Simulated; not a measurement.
# In2SbAs: interstitial Li

Aim: put interstitial Li into a supercell of In2SbAs (R3m host), relax it, and see where its spin, its levels and any extra charge sit.

Program: an electronic-structure code. Level of theory: DFT PBE, scalar-relativistic, plane waves, PAW. These are calculated values, not measurements.

### 1 Starting point

Symmetry: R3m, No. 160, trigonal system. Conventional cell: a = 4.540 Å, b = 4.540 Å, c = 22.204 Å, α = 90.00°, β = 90.00°, γ = 120.00°. In (site symmetry 3m) is surrounded by 1 As at 2.67 Å and 3 Sb at 2.82 Å. Around In (site symmetry 3m) lie 3 As at 2.74 Å and 1 Sb at 2.88 Å. Sb (site symmetry 3m) has 4 In at 2.82 to 2.88 Å in its first shell of neighbours. As (site symmetry 3m) has 4 In at 2.67 to 2.74 Å in its first shell of neighbours.

As a file:

```
In Sb As
1.0
     4.53967    7.86293    0.00000
     0.00000   -2.62098  -14.80274
   -13.61900    7.86293    0.00000
In Sb As
32 16 16
Cartesian
  -9.0793 10.4839 -7.5104
  -11.3492 6.5524 -7.5104
  -6.8095 6.5524 -7.5104
  -9.0793 7.8629 -0.1091
  -4.5397 10.4839 -7.5104
  -6.8095 11.7944 -0.1091
  -4.5397 2.6210 -7.5104
  -6.8095 3.9315 -0.1091
  -2.2698 6.5524 -7.5104
  -4.5397 7.8629 -0.1091
  2.2698 6.5524 -7.5104
  0.0000 7.8629 -0.1091
  0.0000 2.6210 -7.5104
  -2.2698 3.9315 -0.1091
  2.2698 3.9315 -0.1091
  0.0000 0.0000 -0.1091
  -9.0793 13.1049 -3.5926
  -11.3492 9.1734 -3.5926
  -6.8095 9.1734 -3.5926
  -9.0793 7.8629 -10.9940
  -9.0793 5.2420 -3.5926
  -6.8095 11.7944 -10.9940
  -4.5397 5.2420 -3.5926
  -6.8095 3.9315 -10.9940
  -2.2698 9.1734 -3.5926
  -4.5397 7.8629 -10.9940
  -2.2698 1.3105 -3.5926
  0.0000 7.8629 -10.9940
  0.0000 5.2420 -3.5926
  -2.2698 3.9315 -10.9940
  2.2698 3.9315 -10.9940
  0.0000 0.0000 -10.9940
  -9.0793 13.1049 -6.4693
  -11.3492 9.1734 -6.4693
  -6.8095 9.1734 -6.4693
  -9.0793 7.8629 -13.8707
  -9.0793 5.2420 -6.4693
  -6.8095 11.7944 -13.8707
  -4.5397 5.2420 -6.4693
  -6.8095 3.9315 -13.8707
  -2.2698 9.1734 -6.4693
  -4.5397 7.8629 -13.8707
  -2.2698 1.3105 -6.4693
  0.0000 7.8629 -13.8707
  0.0000 5.2420 -6.4693
  -2.2698 3.9315 -13.8707
  2.2698 3.9315 -13.8707
  0.0000 0.0000 -13.8707
  -9.0793 10.4839 -10.1827
  -11.3492 6.5524 -10.1827
  -6.8095 6.5524 -10.1827
  -9.0793 7.8629 -2.7814
  -4.5397 10.4839 -10.1828
  -6.8095 11.7944 -2.7814
  -4.5397 2.6210 -10.1827
  -6.8095 3.9315 -2.7814
  -2.2698 6.5524 -10.1827
  -4.5397 7.8629 -2.7814
  2.2698 6.5524 -10.1827
  0.0000 7.8629 -2.7814
  0.0000 2.6210 -10.1827
  -2.2698 3.9315 -2.7814
  2.2698 3.9315 -2.7814
  0.0000 0.0000 -2.7814
```

The runs take a perfect supercell of 64 atoms; the defect goes to fractional position (0.167, 0.500, 0.583).

### 2 The perfect supercell

The input, input.yaml:

```yaml
crystal:
  lattice:
    - [4.539666, 7.862931, 0.0]
    - [0.0, -2.620977, -14.802741]
    - [-13.618998, 7.862932, 0.0]
  atoms:
    - { symbol: In, position: [0.626842, 0.507368, 0.875614] }
    - { symbol: In, position: [0.126842, 0.507367, 0.875614] }
    - { symbol: In, position: [0.376842, 0.507367, 0.625614] }
    - { symbol: In, position: [0.251842, 0.007368, 0.750614] }
    - { symbol: In, position: [0.876842, 0.507367, 0.625614] }
    - { symbol: In, position: [0.751842, 0.007368, 0.750614] }
    - { symbol: In, position: [0.126842, 0.507367, 0.375614] }
    - { symbol: In, position: [0.001842, 0.007368, 0.500614] }
    - { symbol: In, position: [0.626842, 0.507367, 0.375614] }
    - { symbol: In, position: [0.501842, 0.007368, 0.500614] }
    - { symbol: In, position: [0.876842, 0.507367, 0.125614] }
    - { symbol: In, position: [0.751842, 0.007368, 0.250614] }
    - { symbol: In, position: [0.376842, 0.507367, 0.125614] }
    - { symbol: In, position: [0.251842, 0.007368, 0.250614] }
    - { symbol: In, position: [0.501842, 0.007368, 0.000614] }
    - { symbol: In, position: [0.001842, 0.007368, 0.000614] }
    - { symbol: In, position: [0.810675, 0.242701, 0.936892] }
    - { symbol: In, position: [0.310675, 0.242701, 0.936892] }
    - { symbol: In, position: [0.560675, 0.242701, 0.686892] }
    - { symbol: In, position: [0.435675, 0.7427, 0.811892] }
    - { symbol: In, position: [0.060675, 0.242701, 0.686892] }
    - { symbol: In, position: [0.935675, 0.7427, 0.811892] }
    - { symbol: In, position: [0.310675, 0.242701, 0.436892] }
    - { symbol: In, position: [0.185675, 0.7427, 0.561892] }
    - { symbol: In, position: [0.810675, 0.242701, 0.436892] }
    - { symbol: In, position: [0.685675, 0.7427, 0.561892] }
    - { symbol: In, position: [0.060675, 0.242701, 0.186892] }
    - { symbol: In, position: [0.935675, 0.7427, 0.311892] }
    - { symbol: In, position: [0.560675, 0.242701, 0.186892] }
    - { symbol: In, position: [0.435675, 0.7427, 0.311892] }
    - { symbol: In, position: [0.685675, 0.7427, 0.061892] }
    - { symbol: In, position: [0.185675, 0.7427, 0.061892] }
    - { symbol: Sb, position: [0.859259, 0.437036, 0.953086] }
    - { symbol: Sb, position: [0.359259, 0.437035, 0.953086] }
    - { symbol: Sb, position: [0.609259, 0.437035, 0.703086] }
    - { symbol: Sb, position: [0.484259, 0.937036, 0.828086] }
    - { symbol: Sb, position: [0.109259, 0.437035, 0.703086] }
    - { symbol: Sb, position: [0.984259, 0.937036, 0.828086] }
    - { symbol: Sb, position: [0.359259, 0.437035, 0.453086] }
    - { symbol: Sb, position: [0.234259, 0.937036, 0.578086] }
    - { symbol: Sb, position: [0.859259, 0.437035, 0.453086] }
    - { symbol: Sb, position: [0.734259, 0.937036, 0.578086] }
    - { symbol: Sb, position: [0.109259, 0.437035, 0.203086] }
    - { symbol: Sb, position: [0.984259, 0.937036, 0.328086] }
    - { symbol: Sb, position: [0.609259, 0.437035, 0.203086] }
    - { symbol: Sb, position: [0.484259, 0.937035, 0.328086] }
    - { symbol: Sb, position: [0.734259, 0.937036, 0.078086] }
    - { symbol: Sb, position: [0.234259, 0.937036, 0.078086] }
    - { symbol: As, position: [0.671974, 0.687896, 0.890658] }
    - { symbol: As, position: [0.171974, 0.687896, 0.890658] }
    - { symbol: As, position: [0.421974, 0.687896, 0.640658] }
    - { symbol: As, position: [0.296974, 0.187896, 0.765658] }
    - { symbol: As, position: [0.921974, 0.687897, 0.640658] }
    - { symbol: As, position: [0.796974, 0.187896, 0.765658] }
    - { symbol: As, position: [0.171974, 0.687896, 0.390658] }
    - { symbol: As, position: [0.046974, 0.187896, 0.515658] }
    - { symbol: As, position: [0.671974, 0.687896, 0.390658] }
    - { symbol: As, position: [0.546974, 0.187896, 0.515658] }
    - { symbol: As, position: [0.921974, 0.687896, 0.140658] }
    - { symbol: As, position: [0.796974, 0.187896, 0.265658] }
    - { symbol: As, position: [0.421974, 0.687896, 0.140658] }
    - { symbol: As, position: [0.296974, 0.187896, 0.265658] }
    - { symbol: As, position: [0.546974, 0.187896, 0.015658] }
    - { symbol: As, position: [0.046974, 0.187896, 0.015658] }
basis:
  ecutwfc: 420
  fft_grid_basis: typed
kpoints:
  mp_grid: { grid: [2, 1, 1] }
hamiltonian:
  xc: pbe
  pseudopotentials: { kind: paw }
scf:
  occupations: { method: gaussian, width: 0.05 }
output:
  forces: true
  stress: false
  eigenvalues: true
  bader: false
  write_density: true
  volumetric_format: npy
```

Launch:

```
$ dft run input.yaml --threads 8 --pin off --max-ram 16384MiB --backend cpu --events-out ev --progress --plain --runs-dir out
```

Output, shortened:

```text
Warning: the atoms were moved onto the symmetric positions of the space group found under crystal.symmetry.tolerance 1.0e-5 (fractional; no operation is sought that the atoms, as they stand in a round, miss by more than twice it, and no atom is moved by as much as it), and the run uses [...]
Warning: RAYON_NUM_THREADS=8 ignored (pool sized by the plan → 8); use --threads N
[...]
Pseudopotentials: kind: paw
Pseudopotential: In, paw, valence charge 13, recommended cutoff 420 eV (normal), In.paw
Pseudopotential: Sb, paw, valence charge 15, recommended cutoff 420 eV (normal), Sb.paw
Pseudopotential: As, paw, valence charge 15, recommended cutoff 420 eV (normal), As.paw
Functional definition: PBE
[...]
Crystal: 64 atoms, lattice volume = 2113.540 Å³
[...]
SCF iter   8: F=-360590.404266 eV  HF=-360590.404266 eV  |F-HF|=1.86e-9  |Δ(HF+E_count)|=   2.02e-7  Δρ=7.81e-7  dr2=1.10e-8  ethr=1.12e-11  ⟨swp⟩=11.5  Hψ=5500  notcnv=0
[...]
SCF converged after 8 iterations
Free energy (F): -360590.404266 eV
[...]
E sigma→0 (E₀):  -360590.390166 eV
Entropy (-TS):   -0.028201 eV (-0.441 meV/atom)
Fermi energy:    6.857324 eV
[...]
--- Forces (eV/Å), atoms counted from 1 ---
  atom   1  In     0.02880435    -0.00666540    -0.10482795
  atom   2  In     0.02880435    -0.00666540    -0.10482795
  atom   3  In     0.02880435    -0.00666540    -0.10482795
  atom   4  In     0.02880435    -0.00666540    -0.10482795
  atom   5  In     0.02880435    -0.00666540    -0.10482795
  atom   6  In     0.02880435    -0.00666540    -0.10482795
  atom   7  In     0.02880435    -0.00666540    -0.10482795
  atom   8  In     0.02880435    -0.00666540    -0.10482795
[...]
--- Band table (eV) ---
[...]
```

Wall time 21 s (8 threads of Intel Xeon Platinum 8488C (Sapphire Rapids), shared host); peak memory 9.8 GiB.

### 3 Relaxing the defect cell

Atoms within 3.2 Å of the site are nudged at random by about 0.03 Å, and the nearest get small starting moments, so that symmetry and spin can break.

Changes to input.yaml since step 2:

```diff
@@ -8,5 +8,5 @@
     - { symbol: In, position: [0.126842, 0.507367, 0.875614] }
-    - { symbol: In, position: [0.376842, 0.507367, 0.625614] }
+    - { symbol: In, position: [0.3728161051, 0.5093869251, 0.6276171534], spin: 0.5 }
     - { symbol: In, position: [0.251842, 0.007368, 0.750614] }
-    - { symbol: In, position: [0.876842, 0.507367, 0.625614] }
+    - { symbol: In, position: [0.8763525381, 0.5085513059, 0.6264970681], spin: 0.5 }
     - { symbol: In, position: [0.751842, 0.007368, 0.750614] }
@@ -42,5 +42,5 @@
     - { symbol: Sb, position: [0.484259, 0.937036, 0.828086] }
-    - { symbol: Sb, position: [0.109259, 0.437035, 0.703086] }
+    - { symbol: Sb, position: [0.1090993449, 0.434001673, 0.7040167181], spin: 0.5 }
     - { symbol: Sb, position: [0.984259, 0.937036, 0.828086] }
-    - { symbol: Sb, position: [0.359259, 0.437035, 0.453086] }
+    - { symbol: Sb, position: [0.3572254514, 0.4363018771, 0.4508847959] }
     - { symbol: Sb, position: [0.234259, 0.937036, 0.578086] }
@@ -70,2 +70,5 @@
     - { symbol: As, position: [0.046974, 0.187896, 0.015658] }
+    - { symbol: Li, position: [0.1659526506, 0.5001107572, 0.5834488692], spin: 0.5 }
+magnetization:
+  spin_polarized: true
 basis:
@@ -83,5 +86,10 @@
   stress: false
-  eigenvalues: true
+  eigenvalues: false
   bader: false
-  write_density: true
+  write_density: false
   volumetric_format: npy
+  populations: true
+relax:
+  adjacent_minimum: "off"
+  max_steps: 30
+  f_tol: 0.05
```

Launch:

```
$ dft run input.yaml --threads 8 --pin off --max-ram 16384MiB --backend cpu --events-out ev --progress --plain --runs-dir out
```

Output:

```text
settings of this run that can trade accuracy for cost: output.eigenvalues: false. Do not mix this run's numbers with those of runs without the same settings; the input reference describes each key
Warning: RAYON_NUM_THREADS=8 ignored (pool sized by the plan → 8); use --threads N
Engine: dft, x86_64-unknown-linux-gnu
[... 4 set-up lines as earlier in the session ...]
Pseudopotential: Li, paw, valence charge 3, recommended cutoff 420 eV (normal), Li.paw
[... 1 set-up line as earlier in the session ...]
  parameter kappa = 0.804
  parameter beta = 0.06672455060314922
  exchange = pbe_x(kappa = kappa, mu = beta*pi^2/3)
  correlation = pbe_c(beta = beta)
Crystal: 65 atoms, lattice volume = 2113.540 Å³
Basis set: ecut = 420 eV, 41379 PW (Γ), exchange–correlation on 128×216×216 points (8 copies of the dense FFT grid, shifted against one another)
Bands: 541, of which v1, the nominal top of the filled ones, is band 450 counted from 1 (449 counted from 0)
Symmetry: 1 space group operations
Space group: P1 (ITA 1), of the structure as read, at distance tolerance 1.3e-4 Å
Magnetic group: BNS 1.1 (UNI 1), of the structure as read, at distance tolerance 1.3e-4 Å
k-points: 2
Non-local potential: In, projectors of the file, l = 0: 2, l = 1: 2, l = 2: 2, l = 3: 2
Non-local potential: Sb, projectors of the file, l = 0: 2, l = 1: 2, l = 2: 2, l = 3: 2
Non-local potential: As, projectors of the file, l = 0: 2, l = 1: 2, l = 2: 3, l = 3: 1
Non-local potential: Li, projectors of the file, l = 0: 3, l = 1: 2, l = 2: 1
PAW form: soft (Blöchl's): semilocal exchange-correlation on the pseudo side does not see the compensation charge
PAW one-centre angular grid: In, 590 points (default); XC on 64 Gauss nodes
PAW one-centre angular grid: Sb, 590 points (default); XC on 64 Gauss nodes
PAW one-centre angular grid: As, 590 points (default); XC on 64 Gauss nodes
PAW one-centre angular grid: Li, 110 points (default); XC on 64 Gauss nodes
Initial density: superposition of atomic densities (chi_scale 0.1, normalization cell, long waves kept (reshape's long-wave potential 0.12 eV rms))
Starting moments: Σ|m| = 2 μB on 4 of 65 sites
Initial wavefunctions: pseudopotential atomic-orbital guess
Functional: x = pbe(κ = 0.804, μ = 0.2195149727645171), c = pbe(β = 0.06672455060314922)
iter 1 solved again at ethr=2.94e-3 eV; its pass at ethr=3.10e-3 eV (dr2=2.65e1 eV) is discarded
SCF iter   1: F=—  HF=-360799.585057 eV  |F-HF|=—  |Δ(HF+E_count)|=         —  Δρ=1.51e-2 (↑1.47e-2 ↓1.51e-2)  dr2=2.68e1  dr2_m=9.53e-1  M=0.000 μB ∫|m|=0.214 μB  β_m=0.30  ethr=2.94e-3  ⟨swp⟩=2.0  Hψ=10407  notcnv=0
preconditioner: auto → Resta (q_TF=auto, 2.366 Å⁻¹)  ε∞=3.3  [insulator: Δε(μ)=0.385 eV  Ē_g=12.876 eV  σ=0.050 eV  W_gap=1.00  n_scr=474 (ndim 8)  ℏωp=19.4 eV  f_vac=0.026  D(μ)=0.00/eV (n_scr^D=0)  ε∞_Penn≈3.3]
spin=Collinear: Resta preconditioning applied to the charge; magnetization (m = ρ↑ − ρ↓) channel mixes plain (no charge-response kernel on spin).
SCF iter   2: F=—  HF=-360795.373867 eV  |F-HF|=—  |Δ(HF+E_count)|=    4.21e0  Δρ=1.08e-2 (↑1.05e-2 ↓1.08e-2)  dr2=1.10e1  dr2_m=4.75e-1  M=0.000 μB ∫|m|=0.155 μB  β_m=0.30  ethr=2.94e-3  ⟨swp⟩=2.5  Hψ=2532  notcnv=0
SCF iter   3: F=—  HF=-360793.506490 eV  |F-HF|=—  |Δ(HF+E_count)|=    1.87e0  Δρ=5.43e-3 (↑5.13e-3 ↓5.43e-3)  dr2=1.26e0  dr2_m=2.37e-1  M=0.000 μB ∫|m|=0.116 μB  β_m=0.30  ethr=1.22e-3  ⟨swp⟩=3.0  Hψ=4002  notcnv=0  defer=342
SCF iter   4: F=—  HF=-360793.498503 eV  |F-HF|=—  |Δ(HF+E_count)|=   7.99e-3  Δρ=2.90e-3 (↑2.71e-3 ↓2.90e-3)  dr2=1.97e-1  dr2_m=1.18e-1  M=0.001 μB ∫|m|=0.088 μB  β_m=0.30  ethr=1.41e-4  ⟨swp⟩=3.0  Hψ=3644  notcnv=0  defer=342
[... 157 lines left out ...]
    - { symbol: Sb, position: [0.10874549293192631, 0.43213669135758964, 0.19604219196126754] }
    - { symbol: Sb, position: [0.9855853353279526, 0.9354452701335906, 0.32855108235103775] }
    - { symbol: Sb, position: [0.6098391458547286, 0.4354681285876914, 0.204716916326399] }
    - { symbol: Sb, position: [0.4839621768433674, 0.9351139982655401, 0.3283304490557679] }
    - { symbol: Sb, position: [0.7349837498450007, 0.9364831669556556, 0.07911728992279209] }
    - { symbol: Sb, position: [0.23493867648584885, 0.9361337258766673, 0.07923361903878554] }
    - { symbol: As, position: [0.6721335946211406, 0.6892046619555173, 0.8915201197521474] }
    - { symbol: As, position: [0.1723545592336901, 0.6883201671858119, 0.8919378632081333] }
    - { symbol: As, position: [0.42048524455734637, 0.6866625345999633, 0.6407581403786655] }
    - { symbol: As, position: [0.2953563199441963, 0.18743298345101916, 0.7667882502602764] }
    - { symbol: As, position: [0.9233989485942525, 0.6863995975639943, 0.6403624392731819] }
    - { symbol: As, position: [0.7982561013127271, 0.18724963511201564, 0.7666826252089738] }
    - { symbol: As, position: [0.1714751245490533, 0.685344919107458, 0.3929320363803683] }
    - { symbol: As, position: [0.04637817702834573, 0.1872783325891036, 0.5162168910490013] }
    - { symbol: As, position: [0.6723970342209596, 0.688817046976007, 0.39132358552221513] }
    - { symbol: As, position: [0.5472864158770533, 0.187879898098885, 0.5152237680711125] }
    - { symbol: As, position: [0.922325884896152, 0.6881264433857307, 0.1417213041331004] }
    - { symbol: As, position: [0.7962314020290313, 0.18669537393311011, 0.26673471076650995] }
    - { symbol: As, position: [0.4219678414408061, 0.6879352780320103, 0.14168814146837666] }
    - { symbol: As, position: [0.2974025001799316, 0.18763324352844962, 0.26666720983283865] }
    - { symbol: As, position: [0.5467847675692653, 0.1869862105674822, 0.016467045235719454] }
    - { symbol: As, position: [0.0465615491868703, 0.18625554447501114, 0.015592314684510404] }
    - { symbol: Li, position: [0.13808805903924157, 0.5507540569916565, 0.5442753784297458] }
--- Löwdin populations: 65 sites ---
  site symbol       q [e]    m [muB]
     0     In     12.9593     0.0000
     1     In     12.9556    -0.0000
     2     In     13.0556    -0.0000
     3     In     12.9610    -0.0000
     4     In     13.0556     0.0000
     5     In     12.9606    -0.0000
     6     In     13.0496     0.0000
     7     In     12.9595     0.0000
     8     In     12.9504    -0.0000
     9     In     12.9601    -0.0000
    10     In     12.9585     0.0000
    11     In     12.9594     0.0000
    12     In     12.9583     0.0000
    13     In     12.9596     0.0000
    14     In     12.9595     0.0000
    15     In     12.9601     0.0000
    16     In     12.7882    -0.0000
    17     In     12.7887    -0.0000
    18     In     12.7846    -0.0000
    19     In     12.7876    -0.0000
    20     In     12.7859    -0.0000
    21     In     12.7881    -0.0000
    22     In     12.7847    -0.0000
    23     In     12.8858    -0.0000
    24     In     12.7856    -0.0000
    25     In     12.7892    -0.0000
    26     In     12.7869    -0.0000
    27     In     12.7878    -0.0000
    28     In     12.7873    -0.0000
    29     In     12.7880    -0.0000
    30     In     12.7871    -0.0000
    31     In     12.7864    -0.0000
    32     Sb     14.9559    -0.0000
    33     Sb     14.9560    -0.0000
    34     Sb     14.9167     0.0000
    35     Sb     14.9533     0.0000
    36     Sb     15.0053     0.0000
    37     Sb     14.9528     0.0000
    38     Sb     15.0087     0.0000
    39     Sb     14.9347     0.0000
    40     Sb     15.0088     0.0000
    41     Sb     14.9531     0.0000
    42     Sb     14.9361    -0.0000
    43     Sb     14.9534     0.0000
    44     Sb     14.9540    -0.0000
    45     Sb     14.9531     0.0000
    46     Sb     14.9525    -0.0000
    47     Sb     14.9534     0.0000
    48     As     15.2351     0.0000
    49     As     15.2355    -0.0000
    50     As     15.2539     0.0000
    51     As     15.2351     0.0000
    52     As     15.2549     0.0000
    53     As     15.2346     0.0000
    54     As     15.2595     0.0000
    55     As     15.2357     0.0000
    56     As     15.2361    -0.0000
    57     As     15.2342     0.0000
    58     As     15.2350    -0.0000
    59     As     15.2335     0.0000
    60     As     15.2351     0.0000
    61     As     15.2341     0.0000
    62     As     15.2333     0.0000
    63     As     15.2346     0.0000
    64     Li      2.2775    -0.0000
  spilling = 0.001379 (of n_electrons = 899.000000)
settings of this run that can trade accuracy for cost: output.eigenvalues: false. Do not mix this run's numbers with those of runs without the same settings; the input reference describes each key
```

Wall time 8.3 min (8 threads of Intel Xeon Platinum 8488C (Sapphire Rapids), shared host); peak memory 11 GiB.

```
step  energy from step 1 (eV)  largest force component (eV/Å)
   1                    0.000                           5.271
   2                   -1.212                           2.712
   3                   -1.704                           1.203
   4                   -1.927                           0.432
   5                   -2.000                           0.104
   6                   -2.020                           0.084
   7                   -2.035                           0.085
   8                   -2.043                           0.056
   9                   -2.039                           0.143
  10                   -2.045                           0.011
```

(Continued in part 2 of 3.)
